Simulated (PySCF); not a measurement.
**4-methyl-2-pentanone: NMR shifts and electronic excitations in gas and solvents**

Aim: compute the NMR shifts and electronic excitations of 4-methyl-2-pentanone (`CC(=O)CC(C)C`), and see what a dielectric continuum does where one was used.

The runs use PySCF 2.14.0, with density-fitted response routines of our own; the level of theory stands in each step. All values are computed, except where a source is named. Atoms are numbered from 0 throughout.

**The experiment to reproduce.**

From Muller, Mokrushina, Arlt, J. Chem. Eng. Data 57 (2012) 1231, supporting information: dipole moment (phase not stated) 2.8 D.

How close the calculation comes is told below.

### 1 The molecule as given

19 atoms, charge 0, multiplicity 1; geometry from: GFN2-xTB. The atoms were then displaced at random by about 0.01 Å, so the start is not that level's minimum.

Bonds of the start (Å): C0–C1 1.53, C1–O2 1.20, C1–C3 1.49, C3–C4 1.57, C4–C5 1.53, C4–C6 1.52, C0–H7 1.08, C0–H8 1.05, C0–H9 1.10, C3–H10 1.10, C3–H11 1.08, C4–H12 1.08, C5–H13 1.10, C5–H14 1.10, C5–H15 1.10, C6–H16 1.10, C6–H17 1.10, C6–H18 1.08.

### 2 Geometry optimisation at PBE0-D3(BJ)/def2-SVP

Job settings and geometry (Å):

```
{"job": {"xc": "PBE0", "basis": "def2-SVP", "d3": "d3bj", "grid": 1, "shake": 0.01, "kind": "geom"}, "charge": 0, "multiplicity": 1}
C      2.798190     0.134970     0.552580
C      1.553650    -0.480990    -0.078030
O      1.509610    -1.638280    -0.407600
C      0.427820     0.473770    -0.271980
C     -0.949660    -0.255980    -0.442960
C     -1.379770    -0.865790     0.891740
C     -2.004510     0.711310    -0.944780
H      2.614550     0.282630     1.611080
H      3.646250    -0.469780     0.428510
H      2.957590     1.142000     0.135020
H      0.344150     1.173030     0.573570
H      0.621390     1.048840    -1.165810
H     -0.836510    -1.043160    -1.171560
H     -2.338250    -1.391690     0.786410
H     -0.634880    -1.595130     1.235280
H     -1.499790    -0.088320     1.663440
H     -2.157990     1.541850    -0.243170
H     -2.971600     0.201340    -1.061710
H     -1.730970     1.126430    -1.904490
```

Started as:

```
OMP_NUM_THREADS=1 python probes_run.py task.json out
```

One launch serves the whole session: the jobs run in the order shown.

The log of the run:

```text
step   0  E = -310.50865682  max force = 0.039681
step   1  E = -310.51407403  max force = 0.009762
step   2  E = -310.51428050  max force = 0.002596
step   3  E = -310.51425110  max force = 0.002845
step   4  E = -310.51433418  max force = 0.000309
step   5  E = -310.51433966  max force = 0.000137
optimisation converged
```

Run time: 49 s. Hardware: 1 thread of Intel Xeon 6975P-C, shared host; peak memory 0.65 GiB.

Step by step:

| step | energy from step 0 (eV) | largest force component (eV/Å) |
| --- | --- | --- |
| 0 | 0.0000 | 2.0405 |
| 1 | -0.1474 | 0.5020 |
| 2 | -0.1530 | 0.1335 |
| 3 | -0.1522 | 0.1463 |
| 4 | -0.1545 | 0.0159 |
| 5 | -0.1546 | 0.0070 |

Close pairs (by a distance rule), those that changed most:

```csv
bond,before (Å),after (Å),change (Å)
C0–H8,1.049,1.097,+0.048
C3–C4,1.568,1.524,-0.044
C3–H11,1.080,1.107,+0.027
C1–C3,1.489,1.515,+0.027
C4–H12,1.079,1.103,+0.025
C6–H18,1.081,1.102,+0.021
C0–H7,1.084,1.103,+0.018
C0–C1,1.525,1.509,-0.016
```

The next job starts from the end point, and lists it.

```csv
at the end point,value
point group (found at 0.08 Å tolerance),C1
"rotational constants (GHz, main isotopes)","4.750, 1.497, 1.346"
dipole moment (D),2.55
```

### 3 NMR shieldings: PBE0/pcSseg-1 in acetonitrile

Job settings and geometry (Å):

```
{"job": {"kind": "nmr", "xc": "PBE0", "basis": "pcSseg-1", "solvent": "acetonitrile", "pop": true}, "charge": 0, "multiplicity": 1}
C      2.983312     0.505431     0.666512
C      1.740953    -0.163751     0.132804
O      1.717726    -1.342742    -0.130375
C      0.531919     0.728061    -0.066155
C     -0.790605    -0.014015    -0.220973
C     -1.200406    -0.690896     1.082646
C     -1.881069     0.920703    -0.729936
H      2.842700     0.711771     1.740568
H      3.849657    -0.155925     0.541177
H      3.163126     1.473781     0.175209
H      0.483463     1.470454     0.751245
H      0.748033     1.320373    -0.976200
H     -0.621240    -0.805391    -0.970872
H     -2.143336    -1.245689     0.959660
H     -0.435137    -1.405534     1.418287
H     -1.355632     0.053716     1.882057
H     -2.061613     1.745351    -0.019760
H     -2.833595     0.384509    -0.861279
H     -1.612359     1.369128    -1.699545
```

Level: GIAO PBE0/pcSseg-1 NMR shielding, non-relativistic, IEF-PCM acetonitrile.

The log of the run:

```text
coarse grid: 15048 points
cycle   1  E = -310.5110789344  dE =  6.238e-01  |g| = 8.001e-01  |ddm| = 3.632e+00
cycle   2  E = -310.2613540728  dE =  2.497e-01  |g| = 1.409e+00  |ddm| = 1.891e+00
cycle   3  E = -310.6360675766  dE = -3.747e-01  |g| = 1.677e-01  |ddm| = 1.394e+00
cycle   4  E = -310.6424205173  dE = -6.353e-03  |g| = 3.987e-02  |ddm| = 1.521e-01
cycle   5  E = -310.6427713137  dE = -3.508e-04  |g| = 8.794e-03  |ddm| = 3.797e-02
cycle   6  E = -310.6427883629  dE = -1.705e-05  |g| = 2.762e-03  |ddm| = 9.000e-03
cycle   7  E = -310.6427899621  dE = -1.599e-06  |g| = 5.596e-04  |ddm| = 2.732e-03
final grid: 142920 points
cycle   8  E = -310.6963692326  dE = -3.427e-05  |g| = 1.190e-02  |ddm| = 3.099e-02
cycle   9  E = -310.6963224873  dE =  4.675e-05  |g| = 1.977e-02  |ddm| = 2.371e-02
cycle  10  E = -310.6963988447  dE = -7.636e-05  |g| = 2.470e-03  |ddm| = 1.535e-02
cycle  11  E = -310.6964000930  dE = -1.248e-06  |g| = 1.458e-04  |ddm| = 1.857e-03
cycle  12  E = -310.6964000963  dE = -3.238e-09  |g| = 9.550e-05  |ddm| = 2.476e-04
cycle  13  E = -310.6964000985  dE = -2.186e-09  |g| = 1.363e-05  |ddm| = 8.550e-05
cycle  14  E = -310.6964000985  dE = -4.002e-11  |g| = 3.478e-06  |ddm| = 1.415e-05
converged SCF energy = -310.6964000985

GIAO shielding tensors (ppm)
atom      isotropic    diamagn.    paramagn.     s11        s22        s33       span
  0 C      151.691     251.005     -99.314    129.268    134.121    191.683     62.416
  1 C      -33.866     249.367    -283.232   -110.811    -91.785    100.999    211.810
  2 O     -283.966     406.135    -690.101   -825.979   -381.840    355.922   1181.901
  3 C      131.292     256.459    -125.167    103.613    119.642    170.622     67.009
  4 C      160.241     246.246     -86.005    155.401    161.293    164.029      8.629
  5 C      163.043     249.150     -86.107    147.200    155.076    186.854     39.654
  6 C      161.251     246.935     -85.684    142.579    154.382    186.791     44.212
  7 H       28.920      28.302       0.617     26.024     28.161     32.574      6.550
  8 H       29.434      27.180       2.254     25.972     27.561     34.769      8.797
  9 H       28.653      28.236       0.417     25.181     28.893     31.885      6.704
 10 H       28.927      34.403      -5.476     25.841     27.826     33.113      7.272
 11 H       28.968      33.308      -4.341     24.866     28.858     33.180      8.314
 12 H       29.387      33.760      -4.373     25.582     28.041     34.538      8.955
 13 H       30.411      30.581      -0.169     26.365     27.658     37.212     10.847
 14 H       30.183      32.033      -1.851     25.344     29.755     35.449     10.105
 15 H       30.935      31.357      -0.422     27.657     28.813     36.335      8.678
 16 H       30.510      30.211       0.299     27.038     28.604     35.889      8.851
 17 H       30.216      29.461       0.756     25.850     27.819     36.980     11.129
 18 H       30.279      30.055       0.224     26.009     27.756     37.072     11.063
```

Wall time 19 s (1 thread of Intel Xeon 6975P-C, shared host); peak memory 0.96 GiB.

Shifts follow as δ = σ(reference) − σ, with reference shieldings (ppm) from runs at the same level and on the same kind of geometry: 1H TMS 31.24, 13C TMS 185.5, 17O H2O 343.0. The references are single molecules in the same continuum, so shifts against H2O, NH3, PH3, H3PO4 or CFCl3 are not on the usual liquid scales and can be off by tens of ppm. Atoms listed in one row are averaged.

| atoms | environment | σ (ppm) | δ (ppm) |
| --- | --- | --- | --- |
| C1 | ketone carbonyl carbon | -33.9 | 219.3 |
| C3 | sp3 CH2 α to a carbonyl | 131.3 | 54.2 |
| C0 | methyl carbon α to a carbonyl | 151.7 | 33.8 |
| C4 | sp3 CH | 160.2 | 25.2 |
| C5, C6 | methyl carbon | 162.1 | 23.3 |
| H10, H11 | hydrogen on an sp3 CH2 α to a carbonyl | 28.95 | 2.29 |
| H7, H8, H9 | hydrogen on a methyl carbon α to a carbonyl | 29.00 | 2.24 |
| H12 | hydrogen on an sp3 CH | 29.39 | 1.85 |
| H13, H14, H15, H16, H17, H18 | hydrogen on a methyl carbon | 30.42 | 0.82 |
| O2 | ketone oxygen | -284.0 | 627.0 |

Charges from the same density, by scheme (e):

```
 atoms  Mulliken    IAO  Hirshfeld  ESP fit
    C0     -0.27  -0.47      -0.12    -0.64
    C1      0.17   0.41       0.18     0.81
    O2     -0.42  -0.47      -0.27    -0.61
    C3     -0.22  -0.31      -0.07    -0.57
    C4     -0.37  -0.09      -0.02     0.62
C5, C6     -0.24  -0.41      -0.12    -0.63
```

Mayer bond orders: C0–C1 1.04, C1–O2 1.96, C1–C3 0.96, C3–C4 1.00, C4–C5 1.03, C4–C6 1.05.

### 4 NMR shieldings: PBE0/pcSseg-1 in cyclohexane

The job, as its differences from that of step 3:

```diff
@@ -1,2 +1,2 @@
-{"job": {"kind": "nmr", "xc": "PBE0", "basis": "pcSseg-1", "solvent": "acetonitrile", "pop": true}, "charge": 0, "multiplicity": 1}
+{"job": {"kind": "nmr", "xc": "PBE0", "basis": "pcSseg-1", "solvent": "cyclohexane", "pop": false}, "charge": 0, "multiplicity": 1}
 C      2.983312     0.505431     0.666512
```

With the program's defaults for keys left out, this is: GIAO PBE0/pcSseg-1 NMR shielding, non-relativistic, IEF-PCM cyclohexane.

The log of the run:

```text
coarse grid: 15048 points
cycle   1  E = -310.4979255293  dE =  6.367e-01  |g| = 8.152e-01  |ddm| = 3.632e+00
cycle   2  E = -310.1853656081  dE =  3.126e-01  |g| = 1.520e+00  |ddm| = 2.244e+00
cycle   3  E = -310.6297498797  dE = -4.444e-01  |g| = 1.838e-01  |ddm| = 1.708e+00
cycle   4  E = -310.6373964584  dE = -7.647e-03  |g| = 4.680e-02  |ddm| = 1.736e-01
cycle   5  E = -310.6378794031  dE = -4.829e-04  |g| = 1.020e-02  |ddm| = 4.567e-02
cycle   6  E = -310.6379017863  dE = -2.238e-05  |g| = 3.371e-03  |ddm| = 1.063e-02
cycle   7  E = -310.6379041930  dE = -2.407e-06  |g| = 6.786e-04  |ddm| = 3.512e-03
final grid: 142920 points
cycle   8  E = -310.6914963291  dE = -3.277e-05  |g| = 1.227e-02  |ddm| = 3.099e-02
cycle   9  E = -310.6914386029  dE =  5.773e-05  |g| = 2.132e-02  |ddm| = 2.558e-02
cycle  10  E = -310.6915272835  dE = -8.868e-05  |g| = 2.705e-03  |ddm| = 1.736e-02
cycle  11  E = -310.6915288036  dE = -1.520e-06  |g| = 1.688e-04  |ddm| = 2.150e-03
cycle  12  E = -310.6915288083  dE = -4.696e-09  |g| = 1.018e-04  |ddm| = 2.975e-04
cycle  13  E = -310.6915288108  dE = -2.456e-09  |g| = 1.574e-05  |ddm| = 9.427e-05
cycle  14  E = -310.6915288108  dE = -6.048e-11  |g| = 3.852e-06  |ddm| = 1.716e-05
converged SCF energy = -310.6915288108

GIAO shielding tensors (ppm)
atom      isotropic    diamagn.    paramagn.     s11        s22        s33       span
  0 C      152.203     251.427     -99.224    130.515    135.046    191.047     60.531
  1 C      -28.947     249.121    -278.068   -111.665    -75.625    100.451    212.117
  2 O     -318.080     404.934    -723.014   -895.204   -414.056    355.020   1250.224
  3 C      131.234     256.473    -125.239    104.498    118.631    170.572     66.074
  4 C      160.408     246.077     -85.669    155.235    161.708    164.281      9.046
  5 C      162.598     248.853     -86.255    146.543    154.776    186.475     39.932
  6 C      160.540     246.871     -86.332    141.836    153.622    186.161     44.325
  7 H       29.129      28.629       0.500     26.281     28.415     32.693      6.412
  8 H       29.342      27.268       2.074     25.887     27.459     34.681      8.794
  9 H       28.903      28.600       0.302     25.491     29.155     32.061      6.570
 10 H       29.188      34.606      -5.418     26.202     28.012     33.349      7.147
 11 H       29.160      33.538      -4.377     25.136     29.024     33.320      8.184
 12 H       29.224      33.486      -4.262     25.402     27.782     34.489      9.087
 13 H       30.403      30.506      -0.102     26.363     27.628     37.218     10.855
 14 H       30.033      31.760      -1.727     25.214     29.540     35.346     10.131
 15 H       31.072      31.402      -0.330     27.808     28.985     36.422      8.615
 16 H       30.584      30.271       0.313     27.170     28.689     35.894      8.724
 17 H       30.197      29.444       0.753     25.865     27.781     36.944     11.078
 18 H       30.335      30.103       0.232     26.114     27.809     37.082     10.968
```

Wall time 17 s (1 thread of Intel Xeon 6975P-C, shared host); peak memory 0.97 GiB.

Key values: δ C1 213.8, C3 53.6, C0 32.6, C4 24.4, H7 2.13, H10 2.08 ppm (means over like atoms).

[end of part 1 of 2]
